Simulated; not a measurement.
# BaF3 (I4/mmm): convergence test of the k-point mesh

How fine a k-point mesh does BaF3 (I4/mmm) need? Wanted for BaF3 (I4/mmm): a convergence test of the k-point mesh.

Program: the Python package of the program. Level of theory: DFT PBEsol, plane waves, PAW. These are calculated values, not measurements.

**1. Starting point**

Symmetry: I4/mmm, No. 139, tetragonal system. Conventional cell: a = 4.245 Å, b = 4.245 Å, c = 6.839 Å, α = 90.00°, β = 90.00°, γ = 90.00°. Ba (site symmetry 4/mmm) is surrounded by 12 F at 2.73 to 3.00 Å. F (site symmetry -4m2) is surrounded by 4 Ba at 2.73 Å and 4 F at 2.73 Å. Around F (site symmetry 4/mmm) lie 8 F at 2.73 Å and 4 Ba at 3.00 Å.

The script holds or builds the structure itself.

**2. The script**

run_kconv.py reads:

```python
"""k-point test for BaF3."""

import logging
import sys

import dft as az
from tabulate import tabulate

logging.basicConfig(stream=sys.stdout, format="%(name)s: %(message)s")
log = logging.getLogger("baf3")
log.setLevel(logging.INFO)

SMEARING = "cold"
FUNCTIONAL = "PBEsol"

structure = (
    az.Lattice.from_parameters(4.549768, 4.549768, 4.549768, alpha=124.38744, beta=124.38744, gamma=82.55513)
    .atom("Ba", (0.0, 0.0, 0.0))
    .atom("F", (0.75, 0.25, 0.5))
    .atom("F", (0.25, 0.75, 0.5))
    .atom("F", (0.5, 0.5, 0.0))
)

job = structure.calculation()
job = job.pseudopotentials("paw")
job = job.occupations(SMEARING, width=100 * az.meV).functional(FUNCTIONAL)

rows = []
for value in [(3, 3, 3), (5, 5, 5), (6, 6, 6), (7, 7, 7), (9, 9, 9)]:
    r = job.kpoints(mesh=value).run(threads=1).report
    rows.append((value, r["free_energy_ev"] / len(r["lattice"]["sites"]), r["n_iterations"], r["n_kpoints"]))

print(tabulate(rows, headers=["mesh", "F/atom (eV)", "iterations", "k-points"], floatfmt=".4f", tablefmt="github"))

# the last row is the reference
for row in rows[:-1]:
    shift = 1000 * (row[1] - rows[-1][1])
    log.info(f"{row[0]}: {shift:+.2f} meV/atom" + ("  (within 5 meV)" if abs(shift) < 5 else ""))
```

**3. What the engine is handed**

The package turns the script's settings into the engine's input (first run):

```yaml
crystal:
  lattice:
    a: 4.549768
    b: 4.549768
    c: 4.549768
    alpha: 124.38744
    beta: 124.38744
    gamma: 82.55513
  atoms:
    - { symbol: Ba, position: [0.0, 0.0, 0.0] }
    - { symbol: F, position: [0.75, 0.25, 0.5] }
    - { symbol: F, position: [0.25, 0.75, 0.5] }
    - { symbol: F, position: [0.5, 0.5, 0.0] }
kpoints:
  mp_grid:
    grid: [3, 3, 3]
hamiltonian:
  xc: pbesol
  pseudopotentials:
    kind: paw
scf:
  occupations:
    method: cold
    width: 0.1
```

**4. The run**

Command:

```bash
$ python run_kconv.py
```

Log:

```text
DeckWarning: basis.ecutwfc = 420 eV, auto-derived from the records' recommended cutoffs: set by Ba (normal level)
| mesh      |   F/atom (eV) |   iterations |   k-points |
|-----------|---------------|--------------|------------|
| (3, 3, 3) |    -2066.6659 |            7 |          6 |
| (5, 5, 5) |    -2066.6639 |            7 |         18 |
| (6, 6, 6) |    -2066.6633 |            7 |         30 |
| (7, 7, 7) |    -2066.6630 |            7 |         40 |
| (9, 9, 9) |    -2066.6630 |            7 |         75 |
baf3: (3, 3, 3): -2.86 meV/atom  (within 5 meV)
baf3: (5, 5, 5): -0.91 meV/atom  (within 5 meV)
baf3: (6, 6, 6): -0.32 meV/atom  (within 5 meV)
baf3: (7, 7, 7): +0.01 meV/atom  (within 5 meV)
```

(Warnings from the package without file and line.)

Wall time 12 s (1 thread of Arm Neoverse V1, shared host); peak memory 0.42 GiB.

**5. Inputs of later runs**

The engine's inputs for some of the other runs:

Run 2, against run 1:

```diff
@@ -16 +16 @@
-    grid: [3, 3, 3]
+    grid: [5, 5, 5]
```

Run 4, against run 1:

```diff
@@ -16 +16 @@
-    grid: [3, 3, 3]
+    grid: [7, 7, 7]
```

Run 5, against run 1:

```diff
@@ -16 +16 @@
-    grid: [3, 3, 3]
+    grid: [9, 9, 9]
```

**6. The runs side by side**

One row for each of the 5 runs:

```tsv
run	k mesh	energy from run 5 (meV/atom)	SCF cycles	CPU time (s)
1	[3, 3, 3]	-2.86	7	0.66
2	[5, 5, 5]	-0.91	7	1.1
3	[6, 6, 6]	-0.32	7	1.8
4	[7, 7, 7]	0.01	7	2.4
5	[9, 9, 9]	0.00	7	4.3
```

Energies are free energies F = E - TS of the smeared occupations. 

**7. Outcome**

```
                              quantity           value
                         runs compared               5
       last run but one, from the last  +0.01 meV/atom
within 5 meV/atom of the last run from       [3, 3, 3]
```

In words: From 3×3×3 on it stays within 5 meV an atom of the value at 9×9×9; the first row (3×3×3) is off by 2.9 meV and the last but one by 0.01 meV. Notes:
- The cell holds an odd number of electrons and is run without spin, so a magnetic state may lie lower.
- This cell is a computed structure, which may not be the phase found in nature.
- Shifts are counted from the finest mesh, which is itself no proven limit.
